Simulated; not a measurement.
**As: a two-dimensional strain map**

This session takes As and sets out to strain the cell in the xy plane and along z independently.

Program: an electronic-structure code. Level of theory: DFT PBE+D3(BJ), scalar-relativistic, plane waves, PAW. These are calculated values, not measurements.

## Step 1: The structure to begin with

Symmetry: R-3m, No. 166, trigonal system. The conventional cell has a = 3.759 Å, b = 3.759 Å, c = 10.457 Å, α = 90.00°, β = 90.00°, γ = 120.00°. Around As (site symmetry 3m) lie 3 As at 2.52 Å.

As a file:

```cif
data_structure
_symmetry_space_group_name_H-M 'P 1'
_symmetry_Int_Tables_number 1
_cell_length_a 4.1063
_cell_length_b 4.1063
_cell_length_c 4.1063
_cell_angle_alpha 54.487
_cell_angle_beta 54.487
_cell_angle_gamma 54.487
_cell_volume 42.67
loop_
_atom_site_label
_atom_site_type_symbol
_atom_site_fract_x
_atom_site_fract_y
_atom_site_fract_z
_atom_site_occupancy
As1 As 0.22754 0.22754 0.22754 1
As2 As 0.77246 0.77246 0.77246 1
```

Source of the structure: the Crystallography Open Database.

## Step 2: A first look at the start

Contents of input.yaml:

```yaml
crystal:
  lattice:
    - [1.8797494575, 1.0852738553, 3.48577]
    - [-1.8797494575, 1.0852738553, 3.48577]
    - [0.0, -2.1705477106, 3.48577]
  atoms:
    - { symbol: As, position: [0.22754, 0.22754, 0.22754] }
    - { symbol: As, position: [0.77246, 0.77246, 0.77246] }
basis:
  ecutwfc: 420
kpoints:
  mp_grid: { grid: [6, 6, 6] }
hamiltonian:
  xc: pbe
  dispersion: d3bj
scf:
  occupations: { method: gaussian, width: 0.1 }
output:
  forces: true
  stress: true
  eigenvalues: true
```

Started as:

```
$ dft run input.yaml --threads 1 --pin off --max-ram 1228MiB --backend cpu --events-out ev --progress --plain --runs-dir out
```

Output, shortened:

```text
Warning: RAYON_NUM_THREADS=1 ignored (pool sized by the plan → 1); use --threads N
[...]
Pseudopotentials: kind: paw
Pseudopotential: As, paw, valence charge 15, recommended cutoff 420 eV (normal), As.paw
Functional definition: PBE
[...]
Crystal: 2 atoms, lattice volume = 42.667 Å³
Basis set: ecut = 420 eV, 845 PW (Γ), exchange–correlation on 60×60×60 points (8 copies of the dense FFT grid, shifted against one another)
Bands: 19, of which v1, the nominal top of the filled ones, is band 15 counted from 1 (14 counted from 0)
Symmetry: 12 space group operations
Space group: R-3m (ITA 166), of the structure as read, at distance tolerance 3.5e-5 Å
k-points: 32 of 216
[...]
SCF iter   1: F=—  HF=-9713.136429 eV  |F-HF|=—  |Δ(HF+E_count)|=         —  Δρ=1.28e-3  dr2=3.67e-4  ethr=1.77e-3  ⟨swp⟩=5.4  Hψ=2815  notcnv=0
[...]
SCF iter   6: F=-9713.136635 eV  HF=-9713.136635 eV  |F-HF|=3.82e-9  |Δ(HF+E_count)|=   4.12e-8  Δρ=1.75e-6  dr2=1.49e-9  ethr=3.78e-11  ⟨swp⟩=1.9  Hψ=1924  notcnv=0
[...]
SCF converged after 6 iterations
Free energy (F): -9713.136635 eV
[...]
E sigma→0 (E₀):  -9713.135850 eV
Entropy (-TS):   -0.001570 eV (-0.785 meV/atom)
Fermi energy:    10.922869 eV
[...]
--- Forces (eV/Å), atoms counted from 1 ---
  atom   1  As     0.00000000     0.00000000     0.10598800
  atom   2  As    -0.00000000     0.00000000    -0.10598800
[...]
--- Stress (GPa, compression-positive) ---
        0.743667       0.000000      -0.000000
        0.000000       0.743667       0.000000
       -0.000000       0.000000      -0.865725
  P = ⅓ Tr σ = 0.2072 GPa (2.072 kbar)
--- Band table (eV; the first three rows and the last of 32) ---
  k-point 0: bands = ["-25.4241", "-25.4241", "-25.3790", "-25.3790", "-25.3484", "-25.3106", "-25.3106", "-25.2985", "-25.2652", "-25.2652", "-4.1864", "5.1121", "8.3507", "8.8913", "8.8913", "12.6938", "13.8683", "13.8683", "17.7170"]
[...]
```

Wall time 0.79 s (1 thread of an x86-64 CPU, shared host); peak memory 0.37 GiB.

The cell is taken as given, not relaxed at this level.

## Step 3: The undisturbed cell

Edit input.yaml of step 2 so:

```diff
@@ -11,3 +11,3 @@
 kpoints:
-  mp_grid: { grid: [6, 6, 6] }
+  mp_grid: { grid: [15, 15, 15] }
 hamiltonian:
@@ -16,3 +16,3 @@
 scf:
-  occupations: { method: gaussian, width: 0.1 }
+  occupations: { method: gaussian, width: 0.15 }
 output:
```

Started as:

```
$ dft run input.yaml --threads 1 --pin off --max-ram 1228MiB --backend cpu --events-out ev --progress --plain --runs-dir out
```

Output, shortened:

```text
Warning: RAYON_NUM_THREADS=1 ignored (pool sized by the plan → 1); use --threads N
[...]
Pseudopotentials: kind: paw
Pseudopotential: As, paw, valence charge 15, recommended cutoff 420 eV (normal), As.paw
Functional definition: PBE
[...]
Crystal: 2 atoms, lattice volume = 42.667 Å³
Basis set: ecut = 420 eV, 845 PW (Γ), exchange–correlation on 60×60×60 points (8 copies of the dense FFT grid, shifted against one another)
Bands: 19, of which v1, the nominal top of the filled ones, is band 15 counted from 1 (14 counted from 0)
Symmetry: 12 space group operations
Space group: R-3m (ITA 166), of the structure as read, at distance tolerance 3.5e-5 Å
k-points: 344 of 3375
[...]
SCF iter   1: F=—  HF=-9713.097185 eV  |F-HF|=—  |Δ(HF+E_count)|=         —  Δρ=1.60e-3  dr2=9.96e-4  ethr=1.77e-3  ⟨swp⟩=5.1  Hψ=29984  notcnv=0
[...]
SCF iter   7: F=-9713.097122 eV  HF=-9713.097122 eV  |F-HF|=4.58e-9  |Δ(HF+E_count)|=   3.57e-8  Δρ=4.16e-6  dr2=1.09e-8  ethr=3.33e-10  ⟨swp⟩=4.7  Hψ=25656  notcnv=0
[...]
SCF converged after 7 iterations
Free energy (F): -9713.097122 eV
[...]
E sigma→0 (E₀):  -9713.096163 eV
Entropy (-TS):   -0.001918 eV (-0.959 meV/atom)
Fermi energy:    10.974581 eV
[...]
--- Forces (eV/Å), atoms counted from 1 ---
  atom   1  As     0.00000000     0.00000000     0.22088054
  atom   2  As    -0.00000000    -0.00000000    -0.22088054
[...]
--- Stress (GPa, compression-positive) ---
        0.697679      -0.000000      -0.000000
        0.000000       0.697679       0.000000
       -0.000000       0.000000      -0.351458
  P = ⅓ Tr σ = 0.3480 GPa (3.480 kbar)
--- Band table (eV; the first three rows and the last of 344) ---
  k-point 0: bands = ["-25.4176", "-25.4176", "-25.3729", "-25.3729", "-25.3409", "-25.3041", "-25.3041", "-25.2910", "-25.2583", "-25.2583", "-4.1882", "5.1232", "8.3612", "8.8881", "8.8881", "12.6801", "13.8650", "13.8650", "17.7235"]
[...]
```

Run time: 6.6 s. Hardware: 1 thread of an x86-64 CPU, shared host; peak memory 0.55 GiB.

Reference values: F = -9713.0971 eV; pressure 0.35 GPa; largest force 0.221 eV/Å; gap on the mesh none (metal).

## Step 4: Next: a two-dimensional strain map

The cell is strained by p along both x and y and by q along z, with fractional coordinates fixed.

## Step 5: Point p = -0.050, q = -0.050

Edit input.yaml of step 3 so:

```diff
@@ -2,5 +2,5 @@
   lattice:
-    - [1.8797494575, 1.0852738553, 3.48577]
-    - [-1.8797494575, 1.0852738553, 3.48577]
-    - [0.0, -2.1705477106, 3.48577]
+    - [1.7857619846, 1.0310101625, 3.3114815]
+    - [-1.7857619846, 1.0310101625, 3.3114815]
+    - [0.0, -2.0620203251, 3.3114815]
   atoms:
```

Started as:

```
$ dft run input.yaml --threads 1 --pin off --max-ram 1228MiB --backend cpu --events-out ev --progress --plain --runs-dir out
```

Output, shortened:

```text
Warning: RAYON_NUM_THREADS=1 ignored (pool sized by the plan → 1); use --threads N
[...]
Pseudopotentials: kind: paw
Pseudopotential: As, paw, valence charge 15, recommended cutoff 420 eV (normal), As.paw
Functional definition: PBE
[...]
Crystal: 2 atoms, lattice volume = 36.581 Å³
Basis set: ecut = 420 eV, 719 PW (Γ), exchange–correlation on 54×54×54 points (8 copies of the dense FFT grid, shifted against one another)
Bands: 19, of which v1, the nominal top of the filled ones, is band 15 counted from 1 (14 counted from 0)
Symmetry: 12 space group operations
Space group: R-3m (ITA 166), of the structure as read, at distance tolerance 3.3e-5 Å
k-points: 344 of 3375
[...]
SCF iter   1: F=—  HF=-9712.811818 eV  |F-HF|=—  |Δ(HF+E_count)|=         —  Δρ=2.12e-3  dr2=1.51e-3  ethr=1.77e-3  ⟨swp⟩=5.0  Hψ=30726  notcnv=0
[...]
SCF iter   6: F=-9712.811399 eV  HF=-9712.811399 eV  |F-HF|=4.77e-8  |Δ(HF+E_count)|=   1.94e-7  Δρ=1.39e-5  dr2=9.04e-8  ethr=3.33e-10  ⟨swp⟩=3.0  Hψ=29005  notcnv=0
[...]
SCF converged after 6 iterations
Free energy (F): -9712.811399 eV
[...]
E sigma→0 (E₀):  -9712.809978 eV
Entropy (-TS):   -0.002841 eV (-1.420 meV/atom)
Fermi energy:    13.771598 eV
[...]
--- Forces (eV/Å), atoms counted from 1 ---
  atom   1  As    -0.00000000    -0.00000000     1.50984653
  atom   2  As    -0.00000000     0.00000000    -1.50984653
[...]
--- Stress (GPa, compression-positive) ---
       18.626966       0.000000      -0.000000
        0.000000      18.626966       0.000000
       -0.000000       0.000000      12.806836
  P = ⅓ Tr σ = 16.6869 GPa (166.869 kbar)
--- Band table (eV; the first three rows and the last of 344) ---
  k-point 0: bands = ["-23.0093", "-23.0093", "-22.9349", "-22.9349", "-22.8975", "-22.8223", "-22.8223", "-22.8134", "-22.7561", "-22.7561", "-2.9869", "8.7058", "10.5443", "11.2847", "11.2847", "15.4311", "16.8450", "16.8450", "20.3924"]
[...]
```

It took 5.5 s on 1 thread of an x86-64 CPU, shared host; peak memory 0.51 GiB.

## Step 6: Point p = -0.050, q = 0.000

Edit input.yaml of step 5 so:

```diff
@@ -2,5 +2,5 @@
   lattice:
-    - [1.7857619846, 1.0310101625, 3.3114815]
-    - [-1.7857619846, 1.0310101625, 3.3114815]
-    - [0.0, -2.0620203251, 3.3114815]
+    - [1.7857619846, 1.0310101625, 3.48577]
+    - [-1.7857619846, 1.0310101625, 3.48577]
+    - [0.0, -2.0620203251, 3.48577]
   atoms:
```

Started as:

```
$ dft run input.yaml --threads 1 --pin off --max-ram 1228MiB --backend cpu --events-out ev --progress --plain --runs-dir out
```

Output, shortened:

```text
[...]
SCF converged after 6 iterations
Free energy (F): -9712.933787 eV
[...]
E sigma→0 (E₀):  -9712.931187 eV
Entropy (-TS):   -0.005201 eV (-2.601 meV/atom)
Fermi energy:    12.815360 eV
[...]
--- Forces (eV/Å), atoms counted from 1 ---
  atom   1  As     0.00000000    -0.00000000     1.03503090
  atom   2  As     0.00000000     0.00000000    -1.03503090
[...]
--- Stress (GPa, compression-positive) ---
       12.450802       0.000000       0.000000
        0.000000      12.450802       0.000000
        0.000000       0.000000       7.819251
  P = ⅓ Tr σ = 10.9070 GPa (109.070 kbar)
--- Band table (eV; the first three rows and the last of 344) ---
  k-point 0: bands = ["-23.8382", "-23.8382", "-23.7718", "-23.7718", "-23.7442", "-23.6757", "-23.6757", "-23.6662", "-23.6160", "-23.6160", "-3.4517", "7.1913", "9.3384", "10.7154", "10.7154", "14.5809", "15.8399", "15.8399", "19.7637"]
[...]
```

Wall time 6.3 s (1 thread of an x86-64 CPU, shared host); peak memory 0.52 GiB.

## Step 7: Point p = -0.050, q = 0.050

Edit input.yaml of step 6 so:

```diff
@@ -2,5 +2,5 @@
   lattice:
-    - [1.7857619846, 1.0310101625, 3.48577]
-    - [-1.7857619846, 1.0310101625, 3.48577]
-    - [0.0, -2.0620203251, 3.48577]
+    - [1.7857619846, 1.0310101625, 3.6600585]
+    - [-1.7857619846, 1.0310101625, 3.6600585]
+    - [0.0, -2.0620203251, 3.6600585]
   atoms:
```

Started as:

```
$ dft run input.yaml --threads 1 --pin off --max-ram 1228MiB --backend cpu --events-out ev --progress --plain --runs-dir out
```

Output, shortened:

```text
Warning: RAYON_NUM_THREADS=1 ignored (pool sized by the plan → 1); use --threads N
[...]
Pseudopotentials: kind: paw
Pseudopotential: As, paw, valence charge 15, recommended cutoff 420 eV (normal), As.paw
Functional definition: PBE
[...]
Crystal: 2 atoms, lattice volume = 40.432 Å³
Basis set: ecut = 420 eV, 751 PW (Γ), exchange–correlation on 60×60×60 points (8 copies of the dense FFT grid, shifted against one another)
Bands: 19, of which v1, the nominal top of the filled ones, is band 15 counted from 1 (14 counted from 0)
Symmetry: 12 space group operations
Space group: R-3m (ITA 166), of the structure as read, at distance tolerance 3.4e-5 Å
k-points: 344 of 3375
[...]
SCF iter   1: F=—  HF=-9712.999208 eV  |F-HF|=—  |Δ(HF+E_count)|=         —  Δρ=1.61e-3  dr2=1.09e-3  ethr=1.77e-3  ⟨swp⟩=5.1  Hψ=30586  notcnv=0
[...]
SCF iter   6: F=-9712.998890 eV  HF=-9712.998890 eV  |F-HF|=1.47e-8  |Δ(HF+E_count)|=   9.55e-7  Δρ=1.40e-5  dr2=7.62e-8  ethr=3.33e-10  ⟨swp⟩=5.8  Hψ=31597  notcnv=0
[...]
SCF converged after 6 iterations
Free energy (F): -9712.998890 eV
[...]
E sigma→0 (E₀):  -9712.996332 eV
Entropy (-TS):   -0.005116 eV (-2.558 meV/atom)
Fermi energy:    11.879814 eV
[...]
--- Forces (eV/Å), atoms counted from 1 ---
  atom   1  As     0.00000000    -0.00000000     0.47963100
  atom   2  As     0.00000000     0.00000000    -0.47963100
[...]
--- Stress (GPa, compression-positive) ---
        7.724061       0.000000       0.000000
       -0.000000       7.724061       0.000000
        0.000000       0.000000       2.988250
  P = ⅓ Tr σ = 6.1455 GPa (61.455 kbar)
--- Band table (eV; the first three rows and the last of 344) ---
  k-point 0: bands = ["-24.5938", "-24.5938", "-24.5348", "-24.5348", "-24.5153", "-24.4532", "-24.4532", "-24.4441", "-24.3997", "-24.3997", "-3.8694", "5.8051", "8.2944", "10.2172", "10.2172", "13.8794", "14.9358", "14.9358", "19.2069"]
[...]
```

Wall time 6.2 s (1 thread of an x86-64 CPU, shared host); peak memory 0.51 GiB.

## Step 8: At p = 0.000, q = -0.050

Edit input.yaml of step 7 so:

```diff
@@ -2,5 +2,5 @@
   lattice:
-    - [1.7857619846, 1.0310101625, 3.6600585]
-    - [-1.7857619846, 1.0310101625, 3.6600585]
-    - [0.0, -2.0620203251, 3.6600585]
+    - [1.8797494575, 1.0852738553, 3.3114815]
+    - [-1.8797494575, 1.0852738553, 3.3114815]
+    - [0.0, -2.1705477106, 3.3114815]
   atoms:
```

Started as:

```
$ dft run input.yaml --threads 1 --pin off --max-ram 1228MiB --backend cpu --events-out ev --progress --plain --runs-dir out
```

Output, shortened:

```text
[...]
SCF converged after 7 iterations
Free energy (F): -9713.073134 eV
[...]
E sigma→0 (E₀):  -9713.072366 eV
Entropy (-TS):   -0.001538 eV (-0.769 meV/atom)
Fermi energy:    11.727522 eV
[...]
--- Forces (eV/Å), atoms counted from 1 ---
  atom   1  As     0.00000000     0.00000000     0.67576623
  atom   2  As    -0.00000000    -0.00000000    -0.67576623
[...]
--- Stress (GPa, compression-positive) ---
        3.535469       0.000000      -0.000000
        0.000000       3.535469       0.000000
       -0.000000       0.000000       4.167966
  P = ⅓ Tr σ = 3.7463 GPa (37.463 kbar)
--- Band table (eV; the first three rows and the last of 344) ---
  k-point 0: bands = ["-24.6620", "-24.6620", "-24.6115", "-24.6115", "-24.5727", "-24.5317", "-24.5317", "-24.5199", "-24.4818", "-24.4818", "-3.7638", "6.3865", "9.4138", "9.4138", "9.4779", "13.5564", "14.8242", "14.8242", "18.2858"]
[...]
```

It took 6.2 s on 1 thread of an x86-64 CPU, shared host; peak memory 0.53 GiB.

## Step 9: Point p = 0.000, q = 0.050

Edit input.yaml of step 8 so:

```diff
@@ -2,5 +2,5 @@
   lattice:
-    - [1.8797494575, 1.0852738553, 3.3114815]
-    - [-1.8797494575, 1.0852738553, 3.3114815]
-    - [0.0, -2.1705477106, 3.3114815]
+    - [1.8797494575, 1.0852738553, 3.6600585]
+    - [-1.8797494575, 1.0852738553, 3.6600585]
+    - [0.0, -2.1705477106, 3.6600585]
   atoms:
```

Started as:

```
$ dft run input.yaml --threads 1 --pin off --max-ram 1228MiB --backend cpu --events-out ev --progress --plain --runs-dir out
```

Output, shortened:

```text
Warning: RAYON_NUM_THREADS=1 ignored (pool sized by the plan → 1); use --threads N
[...]
Pseudopotentials: kind: paw
Pseudopotential: As, paw, valence charge 15, recommended cutoff 420 eV (normal), As.paw
Functional definition: PBE
[...]
Crystal: 2 atoms, lattice volume = 44.800 Å³
Basis set: ecut = 420 eV, 883 PW (Γ), exchange–correlation on 60×60×60 points (8 copies of the dense FFT grid, shifted against one another)
Bands: 19, of which v1, the nominal top of the filled ones, is band 15 counted from 1 (14 counted from 0)
Symmetry: 12 space group operations
Space group: R-3m (ITA 166), of the structure as read, at distance tolerance 3.6e-5 Å
k-points: 344 of 3375
[...]
SCF iter   1: F=—  HF=-9713.069524 eV  |F-HF|=—  |Δ(HF+E_count)|=         —  Δρ=1.68e-3  dr2=1.09e-3  ethr=1.77e-3  ⟨swp⟩=5.1  Hψ=29182  notcnv=0
[...]
SCF iter   7: F=-9713.069575 eV  HF=-9713.069575 eV  |F-HF|=1.80e-9  |Δ(HF+E_count)|=   6.63e-8  Δρ=3.53e-6  dr2=8.42e-9  ethr=3.33e-10  ⟨swp⟩=4.8  Hψ=25286  notcnv=0
[...]
SCF converged after 7 iterations
Free energy (F): -9713.069575 eV
[...]
E sigma→0 (E₀):  -9713.067705 eV
Entropy (-TS):   -0.003739 eV (-1.869 meV/atom)
Fermi energy:    10.257549 eV
[...]
--- Forces (eV/Å), atoms counted from 1 ---
  atom   1  As     0.00000000    -0.00000000    -0.24418480
  atom   2  As    -0.00000000     0.00000000     0.24418480
[...]
--- Stress (GPa, compression-positive) ---
       -1.814204       0.000000      -0.000000
        0.000000      -1.814204       0.000000
       -0.000000       0.000000      -3.603232
  P = ⅓ Tr σ = -2.4105 GPa (-24.105 kbar)
--- Band table (eV; the first three rows and the last of 344) ---
  k-point 0: bands = ["-26.1081", "-26.1081", "-26.0686", "-26.0686", "-26.0431", "-26.0097", "-26.0097", "-25.9967", "-25.9680", "-25.9680", "-4.5725", "3.9481", "7.3870", "8.4261", "8.4261", "11.9529", "13.0015", "13.0015", "17.2277"]
[...]
```

It took 8.6 s on 1 thread of an x86-64 CPU, shared host; peak memory 0.55 GiB.

## Step 10: p = 0.050, q = -0.050

Edit input.yaml of step 9 so:

```diff
@@ -2,5 +2,5 @@
   lattice:
-    - [1.8797494575, 1.0852738553, 3.6600585]
-    - [-1.8797494575, 1.0852738553, 3.6600585]
-    - [0.0, -2.1705477106, 3.6600585]
+    - [1.9737369304, 1.1395375481, 3.3114815]
+    - [-1.9737369304, 1.1395375481, 3.3114815]
+    - [0.0, -2.2790750961, 3.3114815]
   atoms:
```

Started as:

```
$ dft run input.yaml --threads 1 --pin off --max-ram 1228MiB --backend cpu --events-out ev --progress --plain --runs-dir out
```

Output, shortened:

```text
[...]
SCF converged after 7 iterations
Free energy (F): -9713.025754 eV
[...]
E sigma→0 (E₀):  -9713.024669 eV
Entropy (-TS):   -0.002170 eV (-1.085 meV/atom)
Fermi energy:    9.896542 eV
[...]
--- Forces (eV/Å), atoms counted from 1 ---
  atom   1  As     0.00000000     0.00000000     0.16136629
  atom   2  As    -0.00000000    -0.00000000    -0.16136629
[...]
--- Stress (GPa, compression-positive) ---
       -6.329714       0.000000      -0.000000
       -0.000000      -6.329714       0.000000
       -0.000000       0.000000      -0.550921
  P = ⅓ Tr σ = -4.4035 GPa (-44.035 kbar)
--- Band table (eV; the first three rows and the last of 344) ---
  k-point 0: bands = ["-26.1306", "-26.1306", "-26.0967", "-26.0967", "-26.0591", "-26.0395", "-26.0395", "-26.0265", "-26.0021", "-26.0021", "-4.4543", "4.2324", "7.8534", "7.8534", "8.4909", "11.9692", "13.0775", "13.0775", "16.4927"]
[...]
```

Wall time 7.3 s (1 thread of an x86-64 CPU, shared host); peak memory 0.52 GiB.

## Step 11: p = 0.050, q = 0.000

Edit input.yaml of step 10 so:

```diff
@@ -2,5 +2,5 @@
   lattice:
-    - [1.9737369304, 1.1395375481, 3.3114815]
-    - [-1.9737369304, 1.1395375481, 3.3114815]
-    - [0.0, -2.2790750961, 3.3114815]
+    - [1.9737369304, 1.1395375481, 3.48577]
+    - [-1.9737369304, 1.1395375481, 3.48577]
+    - [0.0, -2.2790750961, 3.48577]
   atoms:
```

Started as:

```
$ dft run input.yaml --threads 1 --pin off --max-ram 1228MiB --backend cpu --events-out ev --progress --plain --runs-dir out
```

Output, shortened:

```text
Warning: RAYON_NUM_THREADS=1 ignored (pool sized by the plan → 1); use --threads N
[...]
Pseudopotentials: kind: paw
Pseudopotential: As, paw, valence charge 15, recommended cutoff 420 eV (normal), As.paw
Functional definition: PBE
[...]
Crystal: 2 atoms, lattice volume = 47.040 Å³
Basis set: ecut = 420 eV, 917 PW (Γ), exchange–correlation on 60×60×60 points (8 copies of the dense FFT grid, shifted against one another)
Bands: 19, of which v1, the nominal top of the filled ones, is band 15 counted from 1 (14 counted from 0)
Symmetry: 12 space group operations
Space group: R-3m (ITA 166), of the structure as read, at distance tolerance 3.6e-5 Å
k-points: 344 of 3375
[...]
SCF iter   1: F=—  HF=-9712.991050 eV  |F-HF|=—  |Δ(HF+E_count)|=         —  Δρ=1.41e-3  dr2=1.07e-3  ethr=1.77e-3  ⟨swp⟩=5.1  Hψ=28819  notcnv=0
[...]
SCF iter   7: F=-9712.991256 eV  HF=-9712.991256 eV  |F-HF|=2.08e-8  |Δ(HF+E_count)|=   2.94e-8  Δρ=5.15e-6  dr2=1.36e-8  ethr=3.33e-10  ⟨swp⟩=4.8  Hψ=26646  notcnv=0
[...]
SCF converged after 7 iterations
Free energy (F): -9712.991256 eV
[...]
E sigma→0 (E₀):  -9712.990331 eV
Entropy (-TS):   -0.001851 eV (-0.925 meV/atom)
Fermi energy:    9.244671 eV
[...]
--- Forces (eV/Å), atoms counted from 1 ---
  atom   1  As     0.00000000    -0.00000000    -0.20033343
  atom   2  As     0.00000000     0.00000000     0.20033343
[...]
--- Stress (GPa, compression-positive) ---
       -7.718920      -0.000000      -0.000000
       -0.000000      -7.718920       0.000000
       -0.000000       0.000000      -3.999186
  P = ⅓ Tr σ = -6.4790 GPa (-64.790 kbar)
--- Band table (eV; the first three rows and the last of 344) ---
  k-point 0: bands = ["-26.8326", "-26.8326", "-26.8026", "-26.8026", "-26.7711", "-26.7530", "-26.7530", "-26.7396", "-26.7184", "-26.7184", "-4.8524", "3.1631", "7.3587", "7.3587", "7.4610", "11.1028", "12.1582", "12.1582", "15.9849"]
[...]
```

It took 8 s on 1 thread of an x86-64 CPU, shared host; peak memory 0.56 GiB.

(Part 1 of 2 ends here.)
